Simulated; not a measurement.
# C10H20: single points with varied inputs, part 2 of 2

Gaussian basis; the settings change from run to run.

### 7 HSE06/6-31G*

Set apart from the defaults: coordinates scaled by 1.05, D4 dispersion, the search for lower states set to light.

Input file in.yaml:

```yaml
crystal:
  periodic: [false, false, false]
  atoms:
    - {symbol: C, position_ang: [-1.805561, -1.627061, -1.970227]}
    - {symbol: C, position_ang: [-1.584573, -1.277104, -0.416414]}
    - {symbol: C, position_ang: [-1.013049, -2.563978, 0.340089]}
    - {symbol: C, position_ang: [-2.996941, -0.862204, 0.230746]}
    - {symbol: C, position_ang: [-0.615202, -0.031819, -0.324413]}
    - {symbol: C, position_ang: [0.615698, 0.031499, 0.323489]}
    - {symbol: C, position_ang: [1.584707, 1.277016, 0.416161]}
    - {symbol: C, position_ang: [1.016236, 2.561941, -0.345933]}
    - {symbol: C, position_ang: [1.799498, 1.630932, 1.969979]}
    - {symbol: C, position_ang: [2.999619, 0.860494, -0.224290]}
    - {symbol: H, position_ang: [-2.215795, -0.720138, -2.542449]}
    - {symbol: H, position_ang: [-2.555944, -2.488501, -2.088970]}
    - {symbol: H, position_ang: [-0.817789, -1.939083, -2.463478]}
    - {symbol: H, position_ang: [-0.010484, -2.901033, -0.105015]}
    - {symbol: H, position_ang: [-1.751328, -3.437365, 0.243439]}
    - {symbol: H, position_ang: [-0.857340, -2.358335, 1.458266]}
    - {symbol: H, position_ang: [-2.879303, -0.615913, 1.345120]}
    - {symbol: H, position_ang: [-3.756557, -1.717664, 0.128584]}
    - {symbol: H, position_ang: [-3.433851, 0.062141, -0.291684]}
    - {symbol: H, position_ang: [-1.007128, 0.897968, -0.862661]}
    - {symbol: H, position_ang: [1.007697, -0.898338, 0.861595]}
    - {symbol: H, position_ang: [0.864280, 2.353033, -1.464023]}
    - {symbol: H, position_ang: [1.754494, 3.435341, -0.249232]}
    - {symbol: H, position_ang: [0.012295, 2.900748, 0.094714]}
    - {symbol: H, position_ang: [2.549586, 2.492530, 2.089507]}
    - {symbol: H, position_ang: [2.207204, 0.725429, 2.546234]}
    - {symbol: H, position_ang: [0.809785, 1.944412, 2.458368]}
    - {symbol: H, position_ang: [2.886457, 0.611136, -1.338456]}
    - {symbol: H, position_ang: [3.758769, 1.716283, -0.121490]}
    - {symbol: H, position_ang: [3.434512, -0.062369, 0.302430]}
basis:
  gaussian: {orbitals: "6-31G*"}
hamiltonian: {xc: {name: HSE06}, dispersion: d4}
scf: {lower_state_search: light}
output: {forces: true}
```

On the command line:

```console
$ dft run in.yaml --threads 4 --pin off --events-out ev --progress --plain --max-ram 46080MiB --backend cpu
```

The program printed, shortened:

```text
Functional definition: HSE06
  name "HSE06"
  cite "Heyd, Scuseria & Ernzerhof, J. Chem. Phys. 118, 8207 (2003) doi:10.1063/1.1564060"
  cite "Krukau, Vydrov, Izmaylov & Scuseria, J. Chem. Phys. 125, 224106 (2006) doi:10.1063/1.2404663"
  cite "Heyd & Scuseria, J. Chem. Phys. 120, 7274 (2004) doi:10.1063/1.1668634"
  cite "Ernzerhof & Perdew, J. Chem. Phys. 109, 3313 (1998) doi:10.1063/1.476928"
  cite "Perdew, Burke & Ernzerhof, Phys. Rev. Lett. 77, 3865 (1996) doi:10.1103/PhysRevLett.77.3865"
  parent pbe
[...]
  # The whole range is PBE's own exchange, as in plane waves. The composition of these papers is wPBEh.
[...]
2079 factors; integrals over basis functions are off by at most 7.7e-4 eV
212 factors; integrals over basis functions are off by at most 1.9e-7 eV
[...]
Atom 20 at     1.007697    -0.898338     0.861595 Å, force    -0.559485     1.299098    -0.757608 eV/Å
Atom 21 at     0.864280     2.353033    -1.464023 Å, force     0.220686     0.223602     1.521352 eV/Å
Atom 22 at     1.754494     3.435341    -0.249232 Å, force    -0.965263    -1.208760    -0.102969 eV/Å
Atom 23 at     0.012295     2.900748     0.094714 Å, force     1.357703    -0.507402    -0.558718 eV/Å
Atom 24 at     2.549586     2.492530     2.089507 Å, force    -1.003704    -1.158832    -0.209044 eV/Å
Atom 25 at     2.207204     0.725429     2.546234 Å, force    -0.549529     1.194095    -0.819213 eV/Å
Atom 26 at     0.809785     1.944412     2.458368 Å, force     1.319626    -0.435081    -0.711166 eV/Å
Atom 27 at     2.886457     0.611136    -1.338456 Å, force     0.100135     0.347982     1.518457 eV/Å
Atom 28 at     3.758769     1.716283    -0.121490 Å, force    -1.055260    -1.125718    -0.114614 eV/Å
Atom 29 at     3.434512    -0.062369     0.302430 Å, force    -0.625879     1.243069    -0.679759 eV/Å
Dipole moment:    -0.000033     0.000022     0.000064 e Å
```

Run time: 5.5 s. Hardware: 4 threads of AMD EPYC 7R13, shared host.

Largest force 1.605 eV/Å, dipole 0.00 D.

### 8 wB97/STO-3G

Set apart from the defaults: the search for lower states set to off.

Input file in.yaml:

```yaml
crystal:
  periodic: [false, false, false]
  atoms:
    - {symbol: C, position_ang: [-1.719582, -1.549582, -1.876407]}
    - {symbol: C, position_ang: [-1.509117, -1.216289, -0.396585]}
    - {symbol: C, position_ang: [-0.964808, -2.441883, 0.323895]}
    - {symbol: C, position_ang: [-2.854229, -0.821146, 0.219758]}
    - {symbol: C, position_ang: [-0.585907, -0.030303, -0.308964]}
    - {symbol: C, position_ang: [0.586379, 0.029999, 0.308085]}
    - {symbol: C, position_ang: [1.509245, 1.216206, 0.396344]}
    - {symbol: C, position_ang: [0.967844, 2.439944, -0.329460]}
    - {symbol: C, position_ang: [1.713808, 1.553269, 1.876170]}
    - {symbol: C, position_ang: [2.856780, 0.819518, -0.213610]}
    - {symbol: H, position_ang: [-2.110281, -0.685846, -2.421380]}
    - {symbol: H, position_ang: [-2.434232, -2.370001, -1.989495]}
    - {symbol: H, position_ang: [-0.778847, -1.846746, -2.346170]}
    - {symbol: H, position_ang: [-0.009985, -2.762889, -0.100014]}
    - {symbol: H, position_ang: [-1.667932, -3.273681, 0.231847]}
    - {symbol: H, position_ang: [-0.816514, -2.246033, 1.388825]}
    - {symbol: H, position_ang: [-2.742194, -0.586583, 1.281067]}
    - {symbol: H, position_ang: [-3.577673, -1.635871, 0.122461]}
    - {symbol: H, position_ang: [-3.270334, 0.059182, -0.277794]}
    - {symbol: H, position_ang: [-0.959169, 0.855207, -0.821582]}
    - {symbol: H, position_ang: [0.959712, -0.855560, 0.820567]}
    - {symbol: H, position_ang: [0.823124, 2.240984, -1.394308]}
    - {symbol: H, position_ang: [1.670947, 3.271753, -0.237363]}
    - {symbol: H, position_ang: [0.011709, 2.762617, 0.090204]}
    - {symbol: H, position_ang: [2.428177, 2.373838, 1.990006]}
    - {symbol: H, position_ang: [2.102099, 0.690885, 2.424985]}
    - {symbol: H, position_ang: [0.771223, 1.851821, 2.341303]}
    - {symbol: H, position_ang: [2.749007, 0.582034, -1.274720]}
    - {symbol: H, position_ang: [3.579780, 1.634555, -0.115705]}
    - {symbol: H, position_ang: [3.270964, -0.059399, 0.288029]}
basis:
  gaussian: {orbitals: STO-3G}
hamiltonian: {xc: {name: wB97}}
scf: {lower_state_search: off}
output: {forces: true}
```

Same command.

The program printed, shortened:

```text
Functional definition: wB97
  name "wB97"
  cite "Chai & Head-Gordon, J. Chem. Phys. 128, 084106 (2008) doi:10.1063/1.2834918"
  cite "Becke, J. Chem. Phys. 107, 8554 (1997) doi:10.1063/1.475007"
[...]
  # The coefficients of nought are those of the uniform gas.
[...]
      + integral(e_c_pw_opposite_spin*poly(b97_u_opposite, 1, cos1, cos2, cos3, cos4))
[...]
1001 factors; integrals over basis functions are off by at most 3.8e-5 eV
490 factors; integrals over basis functions are off by at most 1.7e-6 eV
[...]
mean field -10570.10957858 eV, -388.4443623352 hartree, gradient 5.2e-6 eV, S^2 0.000000; 0 other end points of the search recorded, 0 dependent functions left out
[...]
reference -10570.10956835 eV, -388.4443619592 hartree; 40, 40 occupied and 30, 30 virtual orbitals, 1001 factors
Total energy: -10570.10956835 eV, -388.4443619592 hartree
[...]
Atom 22 at     1.670947     3.271753    -0.237363 Å, force     0.153241     0.151031     0.030486 eV/Å
Atom 23 at     0.011709     2.762617     0.090204 Å, force    -0.178753     0.018432     0.105655 eV/Å
Atom 24 at     2.428177     2.373838     1.990006 Å, force     0.106417     0.159021     0.000482 eV/Å
Atom 25 at     2.102099     0.690885     2.424985 Å, force     0.072732    -0.182161     0.054206 eV/Å
Atom 26 at     0.771223     1.851821     2.341303 Å, force    -0.203549     0.078017     0.073669 eV/Å
Atom 27 at     2.749007     0.582034    -1.274720 Å, force    -0.040398    -0.026907    -0.224570 eV/Å
Atom 28 at     3.579780     1.634555    -0.115705 Å, force     0.105028     0.160218     0.003312 eV/Å
Atom 29 at     3.270964    -0.059399     0.288029 Å, force     0.034704    -0.157498     0.123553 eV/Å
Dipole moment:    -0.000040     0.000026     0.000074 e Å
Checks for a lower state left out: stability, starts, cluster_reference, orbital_swaps, neighbouring_geometries, increment
```

Wall time 3.1 s (4 threads of AMD EPYC 7R13, shared host).

Largest force 1.187 eV/Å, dipole 0.00 D.

### 9 B2GP-PLYP/def2-TZVPD

Options: charge +1, multiplicity 2, the search for lower states set to off.

in.yaml, as its differences from that of step 8:

```diff
@@ -34,5 +34,6 @@
 basis:
-  gaussian: {orbitals: STO-3G}
-hamiltonian: {xc: {name: wB97}}
+  gaussian: {orbitals: def2-TZVPD}
+total_charge: 1
+magnetization: {spin_polarized: true, initial_magnetization: 1}
+hamiltonian: {xc: {name: B2GP-PLYP}}
 scf: {lower_state_search: off}
-output: {forces: true}
```

On the command line:

```console
$ dft run in.yaml --threads 4 --pin off --events-out ev --progress --plain --max-ram 46080MiB --backend cuda --devices 0, --max-vram 37GiB
```

The program printed, shortened:

```text
Functional definition: B2GP-PLYP
  name "B2GP-PLYP"
  cite "Karton, Tarnopolsky, Lamère, Schatz & Martin, J. Phys. Chem. A 112, 12868 (2008) doi:10.1021/jp801805p"
  cite "Becke, Phys. Rev. A 38, 3098 (1988) doi:10.1103/PhysRevA.38.3098"
  cite "Lee, Yang & Parr, Phys. Rev. B 37, 785 (1988) doi:10.1103/PhysRevB.37.785"
[...]
3844 factors; integrals over basis functions are off by at most 1.0e-3 eV
[...]
mean field -10660.35669043 eV, -391.7608825239 hartree, gradient 4.5e-6 eV, S^2 0.754121; 0 other end points of the search recorded, 0 dependent functions left out
10 core orbitals not correlated: weight in the atoms' cores, before any rotation towards them, 1.000 or more for the frozen orbitals, at most 0.000 for the correlated occupied ones
reference -10660.35688437 eV, -391.7608896513 hartree; 30, 29 occupied and 510, 511 virtual orbitals, 3844 factors
second order -51.53968745 eV of doubles, -0.00000000 eV of singles
Total energy: -10678.91117185 eV, -392.4427471397 hartree
Checks for a lower state left out: stability, starts, cluster_reference, orbital_swaps, neighbouring_geometries, increment
```

It took 11 s on 1 × H100 (card shared with other runs) with 4 threads of AMD EPYC 7R13, shared host; peak host memory 4.6 GiB.

⟨S²⟩ 0.754.

### 10 PBE0-DH/6-31G

Options: charge +1, multiplicity 2.

in.yaml, as its differences from that of step 9:

```diff
@@ -34,6 +34,6 @@
 basis:
-  gaussian: {orbitals: def2-TZVPD}
+  gaussian: {orbitals: 6-31G}
 total_charge: 1
 magnetization: {spin_polarized: true, initial_magnetization: 1}
-hamiltonian: {xc: {name: B2GP-PLYP}}
-scf: {lower_state_search: off}
+hamiltonian: {xc: {name: PBE0-DH}}
+output: {forces: true}
```

On the command line:

```console
$ dft run in.yaml --threads 4 --pin off --events-out ev --progress --plain --max-ram 46080MiB --backend cpu
```

The program printed, shortened:

```text
Functional definition: PBE0-DH
  name "PBE0-DH"
  cite "Brémond & Adamo, J. Chem. Phys. 135, 024106 (2011) doi:10.1063/1.3604569"
  cite "Perdew, Burke & Ernzerhof, Phys. Rev. Lett. 77, 3865 (1996) doi:10.1103/PhysRevLett.77.3865"
[...]
1910 factors; integrals over basis functions are off by at most 1.8e-4 eV
[...]
mean field -10665.75415545 eV, -391.9592357049 hartree, gradient 4.7e-6 eV, S^2 0.752700; 0 other end points of the search recorded, 0 dependent functions left out
10 core orbitals not correlated: weight in the atoms' cores, before any rotation towards them, 1.000 or more for the frozen orbitals, at most 0.000 for the correlated occupied ones
reference -10665.75417171 eV, -391.9592363025 hartree; 30, 29 occupied and 90, 91 virtual orbitals, 1910 factors
second order -30.35359536 eV of doubles, -0.00000000 eV of singles
[...]
Atom 20 at     0.959712    -0.855560     0.820567 Å, force    -0.021124     0.006114    -0.012891 eV/Å
Atom 21 at     0.823124     2.240984    -1.394308 Å, force     0.070716     0.090740    -0.028196 eV/Å
Atom 22 at     1.670947     3.271753    -0.237363 Å, force    -0.086734    -0.114002    -0.007454 eV/Å
Atom 23 at     0.011709     2.762617     0.090204 Å, force     0.043820     0.108121     0.021073 eV/Å
Atom 24 at     2.428177     2.373838     1.990006 Å, force    -0.072778    -0.089068    -0.217605 eV/Å
Atom 25 at     2.102099     0.690885     2.424985 Å, force     0.040692     0.074389     0.040696 eV/Å
Atom 26 at     0.771223     1.851821     2.341303 Å, force     0.070359     0.053594     0.002405 eV/Å
Atom 27 at     2.749007     0.582034    -1.274720 Å, force     0.056710     0.062141     0.027003 eV/Å
Atom 28 at     3.579780     1.634555    -0.115705 Å, force    -0.232970     0.013812     0.076118 eV/Å
Atom 29 at     3.270964    -0.059399     0.288029 Å, force     0.075063     0.052333    -0.022135 eV/Å
Dipole moment:    -0.000224     0.000143     0.000409 e Å
```

It took 16 s on 4 threads of AMD EPYC 7R13, shared host.

Largest force 5.598 eV/Å, ⟨S²⟩ 0.753.

### 11 The runs in one table

```
               level  charge  multiplicity  geometry  functions  energy (eV)   time
  SVWN5/x2c-TZVPPall       1             2   relaxed        590   -10590.794   15 s
  revPBE0/cc-pVTZ-DK       0             1    shaken        580   -10695.700  6.5 s
  BHLYP/ANO-RCC-VTZP       0             3    scaled        580   -10688.177   15 s
     revPBE/def2-SVP       0             1   relaxed        240   -10687.887  5.5 s
  r2SCAN/aug-cc-pVTZ       0             3   relaxed        920   -10689.794   17 s
        HSE06/6-31G*       0             1    scaled        190   -10681.916  5.5 s
         wB97/STO-3G       0             1   relaxed         70   -10570.110  3.1 s
B2GP-PLYP/def2-TZVPD       1             2   relaxed        550   -10678.911   11 s
       PBE0-DH/6-31G       1             2   relaxed        130   -10669.548   16 s
```

### 12 What came out

This closing draws on all 2 parts.

```
                                         quantity                     value
                                             runs                         9
                                         quickest        wB97/STO-3G, 3.1 s
                                          slowest  r2SCAN/aug-cc-pVTZ, 17 s
spread of total energies, same state and geometry                  117.8 eV
                  dipole, same state and geometry            0.00 to 0.00 D
```

Run time spans a factor of 6, from wB97/STO-3G to r2SCAN/aug-cc-pVTZ. The jobs differ in tasks and options as well as level. Total energies at one charge and spin differ by 118 eV between levels, so only differences within one level mean anything. At the PBE0-D4/def2-TZVP geometry and in the same state, the sound runs without point charges leave forces up to 1.19 eV/Å (wB97/STO-3G), against 13.0 eV/Å where the atoms were moved.
